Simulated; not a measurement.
**GaN2H (quintet): inputs that go wrong**

2 inputs are run for GaN2H (quintet) as typed; the log has to tell whether the result can be used and what must change.

Computed with an electronic-structure code, Gaussian basis. Level: the settings change from run to run.

34 further runs of the same task are left out: 4 for a known fault of the program, 11 that didn't finish, 19 set aside as unsound or not needed.

### 1 The geometry

The geometry is a PBE0/def2-TZVP stationary point (not a proven minimum) of the parent state, kept for this charge and spin. No spin-orbit coupling is included. The filled d shell of Ga may be among the frozen orbitals whatever the setting's name suggests; the logs give the count.

4 atoms, charge 0, spin multiplicity 5.

Atoms are counted from 1 here; the program's logs count them from 0.

Bond lengths: Ga1–N2 1.931 Å, N2–N3 1.221 Å, N3–H4 1.025 Å. Angles: Ga1–N2–N3 159.6°, N2–N3–H4 120.5°.

### 2 Attempt 1

File in.yaml:

```yaml
crystal:
  periodic: [false, false, false]
  atoms:
    - {symbol: Ga, position_ang: [0.000012, -0.128408, 2.216041]}
    - {symbol: N, position_ang: [0.000052, 0.027110, 0.291499]}
    - {symbol: N, position_ang: [0.000009, -0.304058, -0.883846]}
    - {symbol: H, position_ang: [-0.000074, 0.405356, -1.623694]}
basis:
  gaussian: {orbitals: STO-3G, fitting: {mean_field: def2-universal-jkfit}}
correlation: {method: sc_nevpt2, electrons: outside_noble_gas, active_space: {window: {electrons: 6, orbitals: 6}}}
accuracy: high
scf: {lower_state_search: full}
magnetization: {spin_polarized: true, initial_magnetization: 4}
```

Run with:

```sh
$ dft run in.yaml --threads 1 --pin off --events-out ev --progress --plain --max-ram 2393MiB
```

Standard output:

```text
Error: invalid value for `correlation.active_space`: it starts from restricted Hartree–Fock orbitals; set hamiltonian.xc: hf without magnetization.spin_polarized
```

Run time: 0.03 s. Hardware: 1 thread of Arm Neoverse V2, shared host.

**Diagnosis.** The run was refused. An active space is asked on unrestricted orbitals. Cure: drop spin_polarized: true.

### 3 Attempt 2

File in.yaml:

```yaml
crystal:
  periodic: [false, false, false]
  atoms:
    - {symbol: Ga, position_ang: [0.000012, -0.128408, 2.216041]}
    - {symbol: N, position_ang: [0.000052, 0.027110, 0.291499]}
    - {symbol: N, position_ang: [0.000009, -0.304058, -0.883846]}
    - {symbol: H, position_ang: [-0.000074, 0.405356, -1.623694]}
basis:
  gaussian: {orbitals: cc-pVDZ}
magnetization: {spin_polarized: true, initial_magnetization: 8}
correlation: {method: bccd_t, electrons: outside_noble_gas}
```

Same command.

Standard output, shortened:

```text
Functional definition: HF
  name "HF"
  cite "Fock, Z. Phys. 61, 126 (1930) doi:10.1007/BF01340294"
  parent pbe
[...]
642 factors; integrals over basis functions are off by at most 1.5e-3 eV
[...]
mean field -55294.28829562 eV, -2032.0276150494 hartree, gradient 2.2e-6 eV, S^2 20.021596; 4 other end points of the search recorded, 0 dependent functions left out
determinant -55294.28829562 eV, -2032.0276150494 hartree, with singles and doubles -55300.52270175 eV, -2032.2567252489 hartree
determinant -55292.46272365 eV, -2031.9605265167 hartree, with singles and doubles -55298.82773370 eV, -2032.1944363218 hartree
determinant -55291.85590778 eV, -2031.9382264448 hartree, with singles and doubles -55298.20069607 eV, -2032.1713931138 hartree
determinant -55291.77908231 eV, -2031.9354031610 hartree, with singles and doubles -55298.11375059 eV, -2032.1681979263 hartree
16 core orbitals not correlated, not the lowest: weight in the atoms' cores, before any rotation towards them, 0.832 or more for the frozen orbitals, at most 0.158 for the correlated occupied ones
reference -55294.28829562 eV, -2032.0276150494 hartree; 11, 3 occupied and 33, 41 virtual orbitals, 642 factors
second order -5.25302561 eV of doubles, -0.00000000 eV of singles
cycle   1  -6.22991727 eV  change    4.5e-3 eV  update   3.2e-3
[...]
cycle  10  -6.22935109 eV  change    8.4e-6 eV  update   1.1e-5
perturbative correction -0.12517807 eV, -0.0046002094 hartree
Total energy: -55300.64282479 eV, -2032.2611396890 hartree
```

Wall time 5.5 s (1 thread of Arm Neoverse V2, shared host).

**Diagnosis.** The run converged, which proves nothing about the input. Far too many unpaired electrons are asked for. Its energy belongs to the state of multiplicity 9, not to the quintet that was meant. To mend it, set initial_magnetization to that of the wanted state.

### 4 How the runs ended

```tsv
attempt	level	ended	cause	time
1	NEVPT2(6,6)/STO-3G	refused	an active space is asked on unrestricted orbitals	0.03 s
2	BCCD(T) on UHF/cc-pVDZ	converged	far too many unpaired electrons are asked for	5.5 s
```

1 refused, 1 converged. The input that converges on a wrong geometry or spin is the dangerous one: no error points at it, so geometry and ⟨S²⟩ have to be checked.
